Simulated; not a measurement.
# C₂H₅ClO₂Si: single points with varied inputs, part 2 of 2

Gaussian basis; the settings change from run to run. The steps go on from the part before.

### 7 CAM-B3LYP/STO-3G

Set apart from the defaults: charge +1, multiplicity 2, a grid of angular degree 11.

in.yaml reads:

```yaml
crystal:
  periodic: [false, false, false]
  atoms:
    - {symbol: C, position_ang: [0.133044, -1.981740, -0.127203]}
    - {symbol: C, position_ang: [0.396684, -0.517733, -0.224929]}
    - {symbol: O, position_ang: [1.363861, -0.004786, -0.731956]}
    - {symbol: O, position_ang: [-0.568373, 0.238522, 0.319786]}
    - {symbol: Si, position_ang: [-0.252530, 1.893014, 0.199661]}
    - {symbol: Cl, position_ang: [-1.876407, 2.746553, 1.103543]}
    - {symbol: H, position_ang: [0.948889, -2.537092, -0.582213]}
    - {symbol: H, position_ang: [-0.809615, -2.216179, -0.625623]}
    - {symbol: H, position_ang: [0.021225, -2.262796, 0.921808]}
    - {symbol: H, position_ang: [0.944264, 2.259301, 0.975359]}
    - {symbol: H, position_ang: [-0.235643, 2.325937, -1.207634]}
basis:
  gaussian: {orbitals: STO-3G, final_grid: {core_spheres: 5, valence_spheres: 4, degree: 11}}
total_charge: 1
magnetization: {spin_polarized: true, initial_magnetization: 1}
hamiltonian: {xc: {name: CAM-B3LYP}}
```

Run with:

```sh
dft run in.yaml --threads 4 --pin off --events-out ev --progress --plain --max-ram 10444MiB
```

The log of the run, cut to the lines that bear on the results:

```text
Functional definition: CAM-B3LYP
  name "CAM-B3LYP"
  cite "Yanai, Tew & Handy, Chem. Phys. Lett. 393, 51 (2004) doi:10.1016/j.cplett.2004.06.011"
  cite "Iikura, Tsuneda, Yanai & Hirao, J. Chem. Phys. 115, 3540 (2001) doi:10.1063/1.1383587"
  cite "Becke, Phys. Rev. A 38, 3098 (1988) doi:10.1103/PhysRevA.38.3098"
  cite "Lee, Yang & Parr, Phys. Rev. B 37, 785 (1988) doi:10.1103/PhysRevB.37.785"
  cite "Vosko, Wilk & Nusair, Can. J. Phys. 58, 1200 (1980) doi:10.1139/p80-159"
[...]
  # Exact exchange under (alpha + beta erf(omega r))/r, Becke's under what is left of 1/r.
[...]
556 factors; integrals over basis functions are off by at most 3.0e-5 eV
215 factors; integrals over basis functions are off by at most 2.7e-6 eV
[...]
mean field -26329.31440587 eV, -967.5844577653 hartree, gradient 1.2e-5 eV, S^2 0.756326; 6 other end points of the search recorded, 0 dependent functions left out
reference -26329.31461043 eV, -967.5844652828 hartree; 32, 31 occupied and 11, 12 virtual orbitals, 556 factors
Total energy: -26329.31461043 eV, -967.5844652828 hartree
```

Run time: 1.3 s. Hardware: 4 threads of Arm Neoverse V2, shared host.

⟨S²⟩ 0.756.

### 8 rPW86-PBE/x2c-TZVPPall

Set apart from the defaults: finite nuclei, rVV10 dispersion, the search for lower states set to full.

in.yaml, as its differences from that of step 7:

```diff
@@ -15,5 +15,5 @@
 basis:
-  gaussian: {orbitals: STO-3G, final_grid: {core_spheres: 5, valence_spheres: 4, degree: 11}}
-total_charge: 1
-magnetization: {spin_polarized: true, initial_magnetization: 1}
-hamiltonian: {xc: {name: CAM-B3LYP}}
+  gaussian: {orbitals: x2c-TZVPPall, nuclear_model: gaussian}
+hamiltonian: {xc: {name: rPW86-PBE}, dispersion: rvv10}
+scf: {lower_state_search: full}
+output: {forces: true}
```

Launched as before.

The log of the run, cut to the lines that bear on the results:

```text
Functional definition: rPW86-PBE+rVV10
  name "rPW86-PBE+rVV10"
  cite "Murray, Lee & Langreth, J. Chem. Theory Comput. 5, 2754 (2009) doi:10.1021/ct900365q"
  cite "Perdew, Burke & Ernzerhof, Phys. Rev. Lett. 77, 3865 (1996) doi:10.1103/PhysRevLett.77.3865"
  cite "Vydrov & Van Voorhis, J. Chem. Phys. 133, 244103 (2010) doi:10.1063/1.3521275"
  cite "Sabatini, Gorni & de Gironcoli, Phys. Rev. B 87, 041108(R) (2013) doi:10.1103/PhysRevB.87.041108"
  parent "pbe"
[...]
1556 factors; their error is unknown
[...]
mean field -26739.71348765 eV, -982.6663458425 hartree, gradient 1.3e-5 eV, S^2 0.000000; 0 other end points of the search recorded, 0 dependent functions left out
[...]
reference -26739.71360527 eV, -982.6663501647 hartree; 32, 32 occupied and 246, 246 virtual orbitals, 1556 factors
Total energy: -26739.71360527 eV, -982.6663501647 hartree
Relativity: scalar
[...]
Atom 1 at     0.396684    -0.517733    -0.224929 Å, force    -0.286671    -0.744699     0.133527 eV/Å
Atom 2 at     1.363861    -0.004786    -0.731956 Å, force     1.165793     0.510841    -0.614771 eV/Å
Atom 3 at    -0.568373     0.238522     0.319786 Å, force    -0.838473    -0.053264     0.451247 eV/Å
Atom 4 at    -0.252530     1.893014     0.199661 Å, force     0.289249     0.494453    -0.141330 eV/Å
Atom 5 at    -1.876407     2.746553     1.103543 Å, force    -0.323941     0.173361     0.180284 eV/Å
Atom 6 at     0.948889    -2.537092    -0.582213 Å, force     0.081853    -0.085365    -0.046611 eV/Å
Atom 7 at    -0.809615    -2.216179    -0.625623 Å, force    -0.110813    -0.064873    -0.051336 eV/Å
Atom 8 at     0.021225    -2.262796     0.921808 Å, force    -0.019899    -0.070036     0.117505 eV/Å
Atom 9 at     0.944264     2.259301     0.975359 Å, force     0.066378     0.017220     0.028238 eV/Å
Atom 10 at    -0.235643     2.325937    -1.207634 Å, force     0.013099     0.020483    -0.070081 eV/Å
Dipole moment:    -0.071497    -0.365657     0.027336 e Å
```

Wall time 11 s (4 threads of Arm Neoverse V2, shared host); peak memory 0.55 GiB.

Largest force 1.413 eV/Å, dipole 1.79 D.

### 9 RPA/x2c-TZVPPall

Options: atoms shaken by 0.15 Å.

in.yaml reads:

```yaml
crystal:
  periodic: [false, false, false]
  atoms:
    - {symbol: C, position_ang: [0.346254, -2.011848, -0.038066]}
    - {symbol: C, position_ang: [0.488895, -0.883622, -0.208820]}
    - {symbol: O, position_ang: [0.995279, -0.130102, -0.804977]}
    - {symbol: O, position_ang: [-0.742160, 0.402836, 0.253934]}
    - {symbol: Si, position_ang: [-0.077125, 1.802925, 0.059916]}
    - {symbol: Cl, position_ang: [-1.624576, 2.691295, 1.124356]}
    - {symbol: H, position_ang: [0.745841, -2.620346, -0.811059]}
    - {symbol: H, position_ang: [-0.539311, -2.125108, -0.638924]}
    - {symbol: H, position_ang: [-0.122220, -2.159112, 0.844323]}
    - {symbol: H, position_ang: [0.792728, 2.251827, 0.876077]}
    - {symbol: H, position_ang: [-0.394135, 2.376559, -1.156085]}
basis:
  gaussian: {orbitals: x2c-TZVPPall}
hamiltonian: {xc: {name: r2SCAN}}
correlation: {method: rpa}
```

The command is unchanged.

The log of the run, cut to the lines that bear on the results:

```text
Functional definition: r2SCAN
  name "r2SCAN"
  cite "Furness, Kaplan, Ning, Perdew & Sun, J. Phys. Chem. Lett. 11, 8208 (2020) doi:10.1021/acs.jpclett.0c02405"
  cite "Furness, Kaplan, Ning, Perdew & Sun, J. Phys. Chem. Lett. 11, 9248 (2020) doi:10.1021/acs.jpclett.0c03077"
  parent r2scan
[...]
1656 factors; integrals over basis functions are off by at most 9.0e-4 eV
[...]
mean field -26701.51121961 eV, -981.2624383864 hartree, gradient 6.7e-6 eV, S^2 0.000000; 1 other end points of the search recorded, 0 dependent functions left out
14 core orbitals not correlated: weight in the atoms' cores, before any rotation towards them, 1.000 or more for the frozen orbitals, at most 0.000 for the correlated occupied ones
reference -26634.32595180 eV, -978.7934253342 hartree; 18, 18 occupied and 246, 246 virtual orbitals, 1656 factors
Total energy: -26680.68293143 eV, -980.4970129135 hartree
Relativity: scalar
```

Run time: 14 s. Hardware: 4 threads of Arm Neoverse V2, shared host; peak memory 0.75 GiB.

### 10 B3LYP/6-31++G**

in.yaml reads:

```yaml
crystal:
  periodic: [false, false, false]
  atoms:
    - {symbol: C, position_ang: [0.133044, -1.981740, -0.127203]}
    - {symbol: C, position_ang: [0.396684, -0.517733, -0.224929]}
    - {symbol: O, position_ang: [1.363861, -0.004786, -0.731956]}
    - {symbol: O, position_ang: [-0.568373, 0.238522, 0.319786]}
    - {symbol: Si, position_ang: [-0.252530, 1.893014, 0.199661]}
    - {symbol: Cl, position_ang: [-1.876407, 2.746553, 1.103543]}
    - {symbol: H, position_ang: [0.948889, -2.537092, -0.582213]}
    - {symbol: H, position_ang: [-0.809615, -2.216179, -0.625623]}
    - {symbol: H, position_ang: [0.021225, -2.262796, 0.921808]}
    - {symbol: H, position_ang: [0.944264, 2.259301, 0.975359]}
    - {symbol: H, position_ang: [-0.235643, 2.325937, -1.207634]}
basis:
  gaussian: {orbitals: "6-31++G**"}
hamiltonian: {xc: {name: B3LYP}}
```

Launched as before.

The log of the run, cut to the lines that bear on the results:

```text
Functional definition: B3LYP
  name "B3LYP"
  cite "Stephens, Devlin, Chabalowski & Frisch, J. Phys. Chem. 98, 11623 (1994) doi:10.1021/j100096a001"
  cite "Becke, Phys. Rev. A 38, 3098 (1988) doi:10.1103/PhysRevA.38.3098"
  cite "Lee, Yang & Parr, Phys. Rev. B 37, 785 (1988) doi:10.1103/PhysRevB.37.785"
  cite "Vosko, Wilk & Nusair, Can. J. Phys. 58, 1200 (1980) doi:10.1139/p80-159"
[...]
1504 factors; their error is unknown
[...]
mean field -26653.00164800 eV, -979.4797445107 hartree, gradient 4.3e-5 eV, S^2 0.000000; 0 other end points of the search recorded, 0 dependent functions left out
reference -26653.00202189 eV, -979.4797582507 hartree; 32, 32 occupied and 120, 120 virtual orbitals, 1504 factors
Total energy: -26653.00202189 eV, -979.4797582507 hartree
```

It took 2.4 s on 4 threads of Arm Neoverse V2, shared host; peak memory 0.34 GiB.

### 11 All runs side by side

| level | charge | multiplicity | geometry | functions | energy (eV) | time |
| --- | --- | --- | --- | --- | --- | --- |
| HSE06/6-31G | 0 | 1 | relaxed | 72 | -26632.284 | 1.9 s |
| PBEsol/6-31G | 0 | 1 | relaxed | 72 | -26575.402 | 0.7 s |
| wB97/def2-TZVP | 0 | 1 | relaxed | 228 | -26654.804 | 27 s |
| r2SCAN50/aug-pcseg-2 | 0 | 1 | relaxed | 399 | -26649.474 | 32 s |
| BHLYP/def2-mTZVP | 0 | 1 | scaled, point charge | 145 | -26647.954 | 1.1 s |
| CAM-B3LYP/STO-3G | 1 | 2 | relaxed | 43 | -26329.315 | 1.3 s |
| rPW86-PBE/x2c-TZVPPall | 0 | 1 | relaxed | 278 | -26739.714 | 11 s |
| RPA/x2c-TZVPPall | 0 | 1 | shaken | 278 | -26680.683 | 14 s |
| B3LYP/6-31++G** | 0 | 1 | relaxed | 152 | -26653.002 | 2.4 s |

### 12 Summary of results

The summary covers parts 1 to 2.

| quantity | value |
| --- | --- |
| runs | 9 |
| quickest | PBEsol/6-31G, 0.7 s |
| slowest | r2SCAN50/aug-pcseg-2, 32 s |
| spread of total energies, same state and geometry | 164.3 eV |
| dipole, same state and geometry | 1.79 to 2.02 D |

**Reading.** r2SCAN50/aug-pcseg-2 took 45 times as long as PBEsol/6-31G. The jobs differ in tasks and options as well as level. Total energies at one charge and spin differ by 164 eV between levels, so only differences within one level mean anything. Some of these runs are scalar-relativistic and others not, which shifts the totals of all-electron atoms past neon by eV; core potentials, where a basis has them, take the core out of the total altogether. At the PBE0-D4/def2-TZVP geometry and in the same state, runs without warnings or point charges leave forces up to 2.81 eV/Å (HSE06/6-31G). At that geometry and state the dipole changes by 12 % between the lowest and highest value.
